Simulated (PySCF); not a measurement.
# Ways to converge the SCF of Si²⁺

The same problem is solved with other solver options, one edit a run.

Computed with PySCF 2.14.0. Level: method and basis as typed in the scripts.

2 further runs of the same task are left out: 2 that didn't finish.

### 1 The atom

Si²⁺: 1 atom, charge 2, spin multiplicity 1.

### 2 Base script

input.py reads:

```python
from pyscf import gto, dft
from pyscf.prop.polarizability import rhf as pol

mol = gto.M(
    atom='Si 0 0 0',
    basis='sto-3g',
    charge=2,
    spin=0,
    symmetry=True,
    verbose=4,
)
mf = dft.RKS(mol, xc='m06')
mf = mf.density_fit(auxbasis='def2-universal-jkfit')
mf.kernel()
print('polarizability (a.u.)')
print(pol.Polarizability(mf).polarizability().round(4))
mf.dip_moment()
print('orbital energies (hartree):', mf.mo_energy[..., max(0, mol.nelec[1]-3):mol.nelec[0]+3].round(4))
```

Launch:

```sh
> OMP_NUM_THREADS=1 python input.py
```

Its log is not repeated here.

Base result: E(SCF) = -285.171972 Eh, 4 cycles, α(xx, yy, zz) = 11.4, 11.4, 11.4 bohr³.

### 3 Smearing width 0.05 hartree

Edit 1 changes smearing width: none → 0.05 hartree; step after the SCF: polarizability → none.

input.py reads:

```python
from pyscf import gto, dft, scf

mol = gto.M(
    atom='Si 0 0 0',
    basis='sto-3g',
    charge=2,
    spin=0,
    symmetry=True,
    verbose=4,
)
mf = dft.RKS(mol, xc='m06')
mf = mf.density_fit(auxbasis='def2-universal-jkfit')
mf = scf.addons.smearing_(mf, sigma=0.05, method='fermi')
mf.kernel()
mf.dip_moment()
print('orbital energies (hartree):', mf.mo_energy[..., max(0, mol.nelec[1]-3):mol.nelec[0]+3].round(4))
```

Launch:

```sh
> OMP_NUM_THREADS=1 python input.py
```

Standard output:

```text
PySCF version 2.14.0

[INPUT] verbose = 4
[INPUT] num. atoms = 1
[INPUT] num. electrons = 12
[INPUT] charge = 2
[INPUT] spin (= nelec alpha-beta = 2S) = 0
[INPUT] symmetry True subgroup None
[INPUT] Mole.unit = angstrom
[INPUT] Symbol           X                Y                Z      unit          X                Y                Z       unit  Magmom
[INPUT]  1 Si     0.000000000000   0.000000000000   0.000000000000 AA    0.000000000000   0.000000000000   0.000000000000 Bohr   0.0

nuclear repulsion = 0
point group symmetry = SO3
symmetry origin: [0. 0. 0.]
symmetry axis x: [1. 0. 0.]
symmetry axis y: [0. 1. 0.]
symmetry axis z: [0. 0. 1.]
num. orbitals of irrep s+0 = 3
num. orbitals of irrep p-1 = 2
num. orbitals of irrep p+0 = 2
num. orbitals of irrep p+1 = 2
number of shells = 5
number of NR pGTOs = 27
number of NR cGTOs = 9
basis = sto-3g
ecp = {}

******** <class 'pyscf.scf.smearing.SmearingDFSymAdaptedRKS'> ********
method = SmearingDFSymAdaptedRKS
initial guess = minao
damping factor = 0
level_shift factor = 0
DIIS = <class 'pyscf.scf.diis.CDIIS'>
diis_start_cycle = 1
diis_space = 8
diis_damp = 0
SCF conv_tol = 1e-09
SCF conv_tol_grad = None
SCF max_cycles = 50
direct_scf = False
XC library pyscf.dft.libxc version 7.0.0
    S. Lehtola, C. Steigemann, M. J.T. Oliveira, and M. A.L. Marques.,  SoftwareX 7, 1–5 (2018)
XC functionals = m06
    Y. Zhao and D. G. Truhlar.,  Theor. Chem. Acc. 120, 215 (2008)
    Y. Zhao and D. G. Truhlar.,  Theor. Chem. Acc. 120, 215 (2008)
radial grids:
    Treutler-Ahlrichs [JCP 102, 346 (1995); DOI:10.1063/1.469408] (M4) radial grids

becke partition: Becke, JCP 88, 2547 (1988); DOI:10.1063/1.454033
pruning grids: <function nwchem_prune>
grids dens level: 3
symmetrized grids: True
atomic radii adjust function: <function treutler_atomic_radii_adjust>
small_rho_cutoff = 0
Freeze 0 electrons in irreps []
    12 free electrons in irreps s+0 p-1 p+0 p+1
Set gradient conv threshold to 3.16228e-05
Initial guess from minao.
tot grids = 19184
******** <class 'pyscf.df.df.DF'> ********
auxbasis = def2-universal-jkfit
init E= -285.63799712453
    sigma = 0.05  Optimized mu = -0.232536242755  entropy = 0.746556184401
    Total E(T) = -285.138378409075  Free energy = -285.175706218295  E0 = -285.157042313685
cycle= 1 E= -285.138378409075  delta_E=  0.5  |g|= 0.0918  |ddm|= 1.23
    sigma = 0.05  Optimized mu = -0.933943823693  entropy = 0.69593667638
    Total E(T) = -285.144195377939  Free energy = -285.178992211758  E0 = -285.161593794849
cycle= 2 E= -285.144195377939  delta_E= -0.00582  |g|= 0.00772  |ddm|= 0.0666
    sigma = 0.05  Optimized mu = -0.93050182406  entropy = 0.693514549603
    Total E(T) = -285.144335689004  Free energy = -285.179011416484  E0 = -285.161673552744
cycle= 3 E= -285.144335689004  delta_E= -0.00014  |g|= 2.06e-05  |ddm|= 0.00488
    sigma = 0.05  Optimized mu = -0.930515359299  entropy = 0.693249861946
    Total E(T) = -285.144348924461  Free energy = -285.179011417559  E0 = -285.16168017101
cycle= 4 E= -285.144348924461  delta_E= -1.32e-05  |g|= 1.37e-07  |ddm|= 5.18e-05
    sigma = 0.05  Optimized mu = -0.930516349465  entropy = 0.693235955495
    Total E(T) = -285.144349619786  Free energy = -285.179011417561  E0 = -285.161680518674
cycle= 5 E= -285.144349619786  delta_E= -6.95e-07  |g|= 4.61e-09  |ddm|= 2.51e-06
    sigma = 0.05  Optimized mu = -0.930516347695  entropy = 0.693235988924
    Total E(T) = -285.144349618115  Free energy = -285.179011417561  E0 = -285.161680517838
cycle= 6 E= -285.144349618115  delta_E= 1.67e-09  |g|= 2.27e-09  |ddm|= 6.48e-09
    sigma = 0.05  Optimized mu = -0.930516346567  entropy = 0.693236007426
    Total E(T) = -285.14434961719  Free energy = -285.179011417561  E0 = -285.161680517375
cycle= 7 E= -285.14434961719  delta_E= 9.25e-10  |g|= 1.48e-09  |ddm|= 3.45e-09
    sigma = 0.05  Optimized mu = -0.930516344704  entropy = 0.693236039529
    Total E(T) = -285.144349615585  Free energy = -285.179011417561  E0 = -285.161680516573
Extra cycle  E= -285.144349615585  delta_E= 1.61e-09  |g|= 1.39e-10  |ddm|= 6.05e-09
converged SCF energy = -285.144349615585

WARN: System has nonzero charge 2; the dipole moment is origin-dependent.
Location of origin: [0. 0. 0.]

Dipole moment(X, Y, Z, Debye):  0.00000,  0.00000,  0.00000
orbital energies (hartree): [-4.3924 -4.3924 -1.0955 -0.7094 -0.7094 -0.7094]
```

Run time: 0.58 s. Hardware: 1 thread of Intel Xeon 6975P-C, shared host.

Result: E(SCF) = -285.144350 Eh (+0.7516 eV from the base), 7 cycles.

The energy is that at the smeared occupations, without the entropy term.

### 4 Point-group symmetry off

Edit 2 changes point-group symmetry: on → off.

Edit input.py of step 2 so:

```diff
@@ -8,3 +8,2 @@
     spin=0,
-    symmetry=True,
     verbose=4,
```

Launch:

```sh
> OMP_NUM_THREADS=1 python input.py
```

Standard output (excerpt; [...] marks lines left out):

```text
[... 7 set-up lines left out, the same as in an earlier log ...]
[INPUT] symmetry False subgroup None
[... 11 set-up lines left out, the same as in an earlier log ...]
******** <class 'pyscf.df.df_jk.DFRKS'> ********
method = DFRKS
[... 22 set-up lines left out, the same as in an earlier log ...]
symmetrized grids: False
[... 7 set-up lines left out, the same as in an earlier log ...]
init E= -285.63799712453
cycle= 1 E= -285.168673516972  delta_E= 0.469  |g|= 0.163  |ddm|= 1.28
cycle= 2 E= -285.171952253636  delta_E= -0.00328  |g|= 0.0124  |ddm|= 0.0684
cycle= 3 E= -285.171971653347  delta_E= -1.94e-05  |g|= 4.03e-05  |ddm|= 0.00488
cycle= 4 E= -285.171971653494  delta_E= -1.46e-10  |g|= 2.16e-05  |ddm|= 7.38e-06
Extra cycle  E= -285.171971653552  delta_E= -5.88e-11  |g|= 1.59e-06  |ddm|= 9.17e-06
converged SCF energy = -285.171971653552
polarizability (a.u.)
Isotropic polarizability 11.3977084666
Polarizability anisotropy 2.95799418802e-13
[[11.3977  0.     -0.    ]
 [ 0.     11.3977  0.    ]
 [-0.      0.     11.3977]]

WARN: System has nonzero charge 2; the dipole moment is origin-dependent.
Location of origin: [0. 0. 0.]

Dipole moment(X, Y, Z, Debye):  0.00000, -0.00000, -0.00000
orbital energies (hartree): [-4.3931 -4.3931 -1.0996 -0.7089 -0.7089 -0.7089]
```

Wall time 0.6 s (1 thread of Intel Xeon 6975P-C, shared host).

This run: E(SCF) = -285.171972 Eh (no change), 4 cycles, α(xx, yy, zz) = 11.4, 11.4, 11.4 bohr³.

### 5 All runs together

```
                        run  E(SCF) (hartree)  from base (eV)  cycles  gap (eV)
                       base       -285.171972               0       4     10.63
smearing width 0.05 hartree       -285.144350         +0.7516       7       n/a
   point-group symmetry off       -285.171972          0.0000       4     10.63
```

Wall time on 1 thread of Intel Xeon 6975P-C, shared host, start-up included: base 0.62 s; smearing width 0.05 hartree 0.58 s; point-group symmetry off 0.6 s.

Distance from each run's final energy (log10 hartree) by cycle:

| run | cycle 1 | cycle 2 | cycle 3 | cycle 5 | cycle 8 | cycle 12 |
| --- | --- | --- | --- | --- | --- | --- |
| base | -2.5 | -4.7 | -9.7 | done | done | done |
| smearing width 0.05 hartree | -2.2 | -3.8 | -4.9 | -8.4 | done | done |
| point-group symmetry off | -2.5 | -4.7 | -9.7 | done | done | done |

What this shows: No change of the SCF energy comes from point-group symmetry off.
